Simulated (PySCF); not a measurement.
# Mt⁷⁹⁺, Mt⁸⁰⁺: ionisation energy in even-tempered 17s14p7d4f4g

Each state of meitnerium is computed at each level; their differences give the ionisation energy. How far do the methods differ?

The numbers are computed with PySCF 2.14.0 (unrestricted determinants in a Gaussian basis, no spin-orbit coupling in the energies), except any that are marked as measured or tabulated.

## 1. What is computed

- Element: meitnerium (Z = 109)
- Basis: an even-tempered Gaussian basis (17 s from 16 bohr⁻², ratio 2.5; 14 p from 21 bohr⁻², ratio 2.5; 7 d from 37 bohr⁻², ratio 2.5; 4 f from 91 bohr⁻², ratio 2.7; 4 g from 140 bohr⁻², ratio 2.7)
- Hamiltonian: the spin-free X2C one-electron Hamiltonian (Gaussian nucleus)
- State 1: Mt⁷⁹⁺: [Ar] 3d10 4s2, closed-shell 1S
- State 2: Mt⁸⁰⁺: [Ar] 3d10 4s1, 2S determinant
- Methods: UHF, LDA, PBE, PBE0, r2SCAN, TPSSh, M06-L, MP2
- Core shells frozen in the correlated runs: outer shells: [Ne] (for Mt⁷⁹⁺)

Outer shells as boxes (Hund's rule):

Mt79+ [Ar] 3d10 4s2
```
[Ar] core
3d [↑↓][↑↓][↑↓][↑↓][↑↓]
4s [↑↓]
```

Mt80+ [Ar] 3d10 4s1
```
[Ar] core
3d [↑↓][↑↓][↑↓][↑↓][↑↓]
4s [↑ ]
```

The runs were made by one driver on top of PySCF. The scripts below sum up each run's settings (the driver also hands on starting orbitals that pick excited configurations, and frozen orbitals as a list rather than a count), and the logs come from the driver's own runs. The driver starts from symmetry-adapted Hartree-Fock orbitals, holds the occupation by maximum overlap and uses a logarithmic radial grid for functionals, so a plain start would take other cycles.

The integrals over 158 functions and the set-up took 1.7 s of CPU time.

## 2. Mt⁷⁹⁺, method by method

**UHF**

input.py

```python
from pyscf import gto, scf, dft, mp, cc
mol = gto.M(atom="Mt 0 0 0", charge=79, spin=0, symmetry="D2h",
            basis=gto.etbs([(0, 17, 16, 2.5), (1, 14, 21, 2.5), (2, 7, 37, 2.5), (3, 4, 91, 2.7), (4, 4, 140, 2.7)]),
            nucmod="G")
mf = scf.UHF(mol).sfx2c1e()
mf.irrep_nelec = {'Ag': (6, 6), 'B1g': (1, 1), 'B2g': (1, 1), 'B3g': (1, 1), 'B1u': (2, 2), 'B2u': (2, 2), 'B3u': (2, 2)}
mf.kernel()
```

Standard output:

```text
damping factor = 0
level_shift factor = 0
DIIS = <class 'pyscf.scf.diis.CDIIS'>
diis_start_cycle = 1
diis_space = 10
diis_damp = 0
SCF conv_tol = 1e-09
SCF conv_tol_grad = None
number electrons alpha = 15  beta = 15
cycle= 1 E= -37327.2174851764  delta_E= -8.73e-11  |g|= 1.07e-06  |ddm|= 1.58e-06
converged SCF energy = -37327.2174851764  <S^2> = -2.6645353e-14  2S+1 = 1
```

It used 23 s of CPU time after the integrals (shared host).

Orbital energies by shell (radii are means over both spins):

| shell | electrons | mean orbital energy (eV) | spread (eV) | rms radius (bohr) |
| --- | --- | --- | --- | --- |
| 1s | 2 | -184503.3 | 0 | 0.0114 |
| 2s | 2 | -41806.2 | 0 | 0.0466 |
| 2p | 6 | -33803.8 | 0 | 0.0465 |
| 3s | 2 | -15124.6 | 0 | 0.118 |
| 3p | 6 | -12911.6 | 0 | 0.126 |
| 3d | 10 | -11375.4 | 0 | 0.117 |
| 4s | 2 | -7431.0 | 0 | 0.238 |

⟨S²⟩ = 0.000, ⟨L²⟩ = 0.00.

Spin-orbit constants on these orbitals (cm⁻¹; bare nucleus, screened nucleus, mean field): 3p 10400000, 10210000, 10190000; 3d 1470000, 1335000, 1314000.

The p, d and f levels are scalar averages; spin-orbit coupling splits them strongly at this Z.

**LDA**

Changes to input.py:

```diff
@@ -4,3 +4,3 @@
             nucmod="G")
-mf = scf.UHF(mol).sfx2c1e()
+mf = dft.UKS(mol, xc="LDA,VWN").sfx2c1e()
 mf.irrep_nelec = {'Ag': (6, 6), 'B1g': (1, 1), 'B2g': (1, 1), 'B3g': (1, 1), 'B1u': (2, 2), 'B2u': (2, 2), 'B3u': (2, 2)}
```

Standard output:

```text
damping factor = 0
level_shift factor = 0
DIIS = <class 'pyscf.scf.diis.CDIIS'>
diis_start_cycle = 1
diis_space = 10
diis_damp = 0
SCF conv_tol = 1e-09
SCF conv_tol_grad = None
number electrons alpha = 15  beta = 15
XC functionals = LDA,VWN
    P. A. M. Dirac.,  Math. Proc. Cambridge Philos. Soc. 26, 376 (1930)
    F. Bloch.,  Z. Phys. 57, 545 (1929)
    S. H. Vosko, L. Wilk, and M. Nusair.,  Can. J. Phys. 58, 1200 (1980)
cycle= 1 E= -37310.7015699726  delta_E= -0.0476  |g|= 0.14  |ddm|= 0.0603
cycle= 2 E= -37310.7015893302  delta_E= -1.94e-05  |g|= 0.0128  |ddm|= 0.00236
cycle= 3 E= -37310.7015896657  delta_E= -3.36e-07  |g|= 0.000615  |ddm|= 0.000236
cycle= 4 E= -37310.7015896666  delta_E= -9.02e-10  |g|= 3.3e-06  |ddm|= 1.13e-05
converged SCF energy = -37310.7015896666  <S^2> = -1.7763568e-14  2S+1 = 1
```

CPU time 0.93 s on a shared host, the integrals not counted.

**PBE**

Changes to input.py:

```diff
@@ -4,3 +4,3 @@
             nucmod="G")
-mf = dft.UKS(mol, xc="LDA,VWN").sfx2c1e()
+mf = dft.UKS(mol, xc="PBE").sfx2c1e()
 mf.irrep_nelec = {'Ag': (6, 6), 'B1g': (1, 1), 'B2g': (1, 1), 'B3g': (1, 1), 'B1u': (2, 2), 'B2u': (2, 2), 'B3u': (2, 2)}
```

Standard output:

```text
damping factor = 0
level_shift factor = 0
DIIS = <class 'pyscf.scf.diis.CDIIS'>
diis_start_cycle = 1
diis_space = 10
diis_damp = 0
SCF conv_tol = 1e-09
SCF conv_tol_grad = None
number electrons alpha = 15  beta = 15
XC functionals = PBE
    J. P. Perdew, K. Burke, and M. Ernzerhof.,  Phys. Rev. Lett. 77, 3865 (1996)
    J. P. Perdew, K. Burke, and M. Ernzerhof.,  Phys. Rev. Lett. 78, 1396 (1997)
    J. P. Perdew, K. Burke, and M. Ernzerhof.,  Phys. Rev. Lett. 77, 3865 (1996)
    J. P. Perdew, K. Burke, and M. Ernzerhof.,  Phys. Rev. Lett. 78, 1396 (1997)
cycle= 1 E= -37337.326934703  delta_E= -0.0559  |g|= 0.114  |ddm|= 0.0673
cycle= 2 E= -37337.3269363778  delta_E= -1.67e-06  |g|= 0.00208  |ddm|= 0.000268
cycle= 3 E= -37337.3269363801  delta_E= -2.24e-09  |g|= 6.29e-05  |ddm|= 1.91e-05
cycle= 4 E= -37337.3269363801  delta_E= -2.91e-11  |g|= 6.69e-06  |ddm|= 1.56e-06
converged SCF energy = -37337.3269363801  <S^2> = -2.1316282e-14  2S+1 = 1
```

It used 1.2 s of CPU time after the integrals (shared host).

**PBE0**

Changes to input.py:

```diff
@@ -4,3 +4,3 @@
             nucmod="G")
-mf = dft.UKS(mol, xc="PBE").sfx2c1e()
+mf = dft.UKS(mol, xc="PBE0").sfx2c1e()
 mf.irrep_nelec = {'Ag': (6, 6), 'B1g': (1, 1), 'B2g': (1, 1), 'B3g': (1, 1), 'B1u': (2, 2), 'B2u': (2, 2), 'B3u': (2, 2)}
```

Standard output:

```text
damping factor = 0
level_shift factor = 0
DIIS = <class 'pyscf.scf.diis.CDIIS'>
diis_start_cycle = 1
diis_space = 10
diis_damp = 0
SCF conv_tol = 1e-09
SCF conv_tol_grad = None
number electrons alpha = 15  beta = 15
XC functionals = PBE0
    C. Adamo and V. Barone.,  J. Chem. Phys. 110, 6158 (1999)
    M. Ernzerhof and G. E. Scuseria.,  J. Chem. Phys. 110, 5029 (1999)
cycle= 1 E= -37335.2201390764  delta_E= -0.0313  |g|= 0.0715  |ddm|= 0.0516
cycle= 2 E= -37335.2201399389  delta_E= -8.63e-07  |g|= 0.00121  |ddm|= 0.000572
cycle= 3 E= -37335.2201399395  delta_E= -6.11e-10  |g|= 2.2e-05  |ddm|= 6.86e-06
converged SCF energy = -37335.2201399395  <S^2> = -1.9539925e-14  2S+1 = 1
```

It used 3.4 s of CPU time after the integrals (shared host).

**r2SCAN**

Changes to input.py:

```diff
@@ -4,3 +4,3 @@
             nucmod="G")
-mf = dft.UKS(mol, xc="PBE0").sfx2c1e()
+mf = dft.UKS(mol, xc="R2SCAN").sfx2c1e()
 mf.irrep_nelec = {'Ag': (6, 6), 'B1g': (1, 1), 'B2g': (1, 1), 'B3g': (1, 1), 'B1u': (2, 2), 'B2u': (2, 2), 'B3u': (2, 2)}
```

Standard output:

```text
damping factor = 0
level_shift factor = 0
DIIS = <class 'pyscf.scf.diis.CDIIS'>
diis_start_cycle = 1
diis_space = 10
diis_damp = 0
SCF conv_tol = 1e-09
SCF conv_tol_grad = None
number electrons alpha = 15  beta = 15
XC functionals = R2SCAN
    J. W. Furness, A. D. Kaplan, J. Ning, J. P. Perdew, and J. Sun.,  J. Phys. Chem. Lett. 11, 8208-8215 (2020)
    J. W. Furness, A. D. Kaplan, J. Ning, J. P. Perdew, and J. Sun.,  J. Phys. Chem. Lett. 11, 9248-9248 (2020)
    J. W. Furness, A. D. Kaplan, J. Ning, J. P. Perdew, and J. Sun.,  J. Phys. Chem. Lett. 11, 8208-8215 (2020)
    J. W. Furness, A. D. Kaplan, J. Ning, J. P. Perdew, and J. Sun.,  J. Phys. Chem. Lett. 11, 9248-9248 (2020)
cycle= 1 E= -37334.8102282192  delta_E= -0.0274  |g|= 0.0868  |ddm|= 0.0401
cycle= 2 E= -37334.8102303855  delta_E= -2.17e-06  |g|= 0.00215  |ddm|= 0.00133
cycle= 3 E= -37334.8102303961  delta_E= -1.06e-08  |g|= 0.00022  |ddm|= 4.05e-05
cycle= 4 E= -37334.8102303963  delta_E= -1.31e-10  |g|= 6.04e-06  |ddm|= 4.71e-06
converged SCF energy = -37334.8102303963  <S^2> = -2.3092639e-14  2S+1 = 1
```

CPU time 2.4 s on a shared host, the integrals not counted.

**TPSSh**

Changes to input.py:

```diff
@@ -4,3 +4,3 @@
             nucmod="G")
-mf = dft.UKS(mol, xc="R2SCAN").sfx2c1e()
+mf = dft.UKS(mol, xc="TPSSH").sfx2c1e()
 mf.irrep_nelec = {'Ag': (6, 6), 'B1g': (1, 1), 'B2g': (1, 1), 'B3g': (1, 1), 'B1u': (2, 2), 'B2u': (2, 2), 'B3u': (2, 2)}
```

Standard output:

```text
damping factor = 0
level_shift factor = 0
DIIS = <class 'pyscf.scf.diis.CDIIS'>
diis_start_cycle = 1
diis_space = 10
diis_damp = 0
SCF conv_tol = 1e-09
SCF conv_tol_grad = None
number electrons alpha = 15  beta = 15
XC functionals = TPSSH
    V. N. Staroverov, G. E. Scuseria, J. Tao, and J. P. Perdew.,  J. Chem. Phys. 119, 12129 (2003)
cycle= 1 E= -37334.6906769246  delta_E= -0.0298  |g|= 0.0814  |ddm|= 0.0592
cycle= 2 E= -37334.6906799685  delta_E= -3.04e-06  |g|= 0.00312  |ddm|= 0.000918
cycle= 3 E= -37334.6906799946  delta_E= -2.61e-08  |g|= 0.000343  |ddm|= 7.29e-05
cycle= 4 E= -37334.6906799949  delta_E= -3.06e-10  |g|= 2.61e-06  |ddm|= 6.64e-06
converged SCF energy = -37334.6906799949  <S^2> = -1.7763568e-14  2S+1 = 1
```

It used 5.7 s of CPU time after the integrals (shared host).

**M06-L**

Changes to input.py:

```diff
@@ -4,3 +4,3 @@
             nucmod="G")
-mf = dft.UKS(mol, xc="TPSSH").sfx2c1e()
+mf = dft.UKS(mol, xc="M06L").sfx2c1e()
 mf.irrep_nelec = {'Ag': (6, 6), 'B1g': (1, 1), 'B2g': (1, 1), 'B3g': (1, 1), 'B1u': (2, 2), 'B2u': (2, 2), 'B3u': (2, 2)}
```

Standard output:

```text
damping factor = 0
level_shift factor = 0
DIIS = <class 'pyscf.scf.diis.CDIIS'>
diis_start_cycle = 1
diis_space = 10
diis_damp = 0
SCF conv_tol = 1e-09
SCF conv_tol_grad = None
number electrons alpha = 15  beta = 15
XC functionals = M06L
    Y. Zhao and D. G. Truhlar.,  J. Chem. Phys. 125, 194101 (2006)
    Y. Zhao and D. G. Truhlar.,  J. Chem. Phys. 125, 194101 (2006)
    Y. Zhao and D. G. Truhlar.,  Theor. Chem. Acc. 120, 215 (2008)
cycle= 1 E= -37332.4988138993  delta_E= -0.0212  |g|= 0.139  |ddm|= 0.0599
cycle= 2 E= -37332.4988153244  delta_E= -1.43e-06  |g|= 0.00238  |ddm|= 0.00113
cycle= 3 E= -37332.4988153367  delta_E= -1.23e-08  |g|= 0.000293  |ddm|= 3.93e-05
cycle= 4 E= -37332.4988153369  delta_E= -2.26e-10  |g|= 4.52e-06  |ddm|= 5.62e-06
converged SCF energy = -37332.4988153369  <S^2> = -1.9539925e-14  2S+1 = 1
```

CPU time 2.4 s on a shared host, the integrals not counted.

**MP2 (outer shells)**

Changes to input.py:

```diff
@@ -4,4 +4,5 @@
             nucmod="G")
-mf = dft.UKS(mol, xc="M06L").sfx2c1e()
+mf = scf.UHF(mol).sfx2c1e()
 mf.irrep_nelec = {'Ag': (6, 6), 'B1g': (1, 1), 'B2g': (1, 1), 'B3g': (1, 1), 'B1u': (2, 2), 'B2u': (2, 2), 'B3u': (2, 2)}
 mf.kernel()
+mp.UMP2(mf, frozen=5).kernel()
```

The driver printed no log here.

It used 4.2 s of CPU time after the integrals (shared host).

With 20 electrons correlated, the MP2 correlation energy is -1.03646 hartree (-0.35302 same spin, -0.68344 opposite spin); the SCS form gives -0.93780. Largest pairs of shells: 3d-3d -0.4339, 3p-3d -0.2373, 3d-4s -0.1217, 3p-3p -0.0738, 3s-3d -0.0507.

Radial density 4πr²ρ of Mt⁷⁹⁺ at UHF, without picture-change correction:

| r (bohr) | density |
| --- | --- |
| 0.000210 | 24.1 |
| 0.000353 | 40.5 |
| 0.000594 | 65.3 |
| 0.000999 | 99.3 |
| 0.00168 | 141 |
| 0.00283 | 180 |
| 0.00475 | 193 |
| 0.00800 | 165 |
| 0.0135 | 139 |
| 0.0226 | 191 |
| 0.0381 | 209 |
| 0.0640 | 157 |
| 0.108 | 181 |
| 0.181 | 50.6 |
| 0.305 | 5.70 |
| 0.512 | 0.0562 |

(Continued in part 2 of 2.)
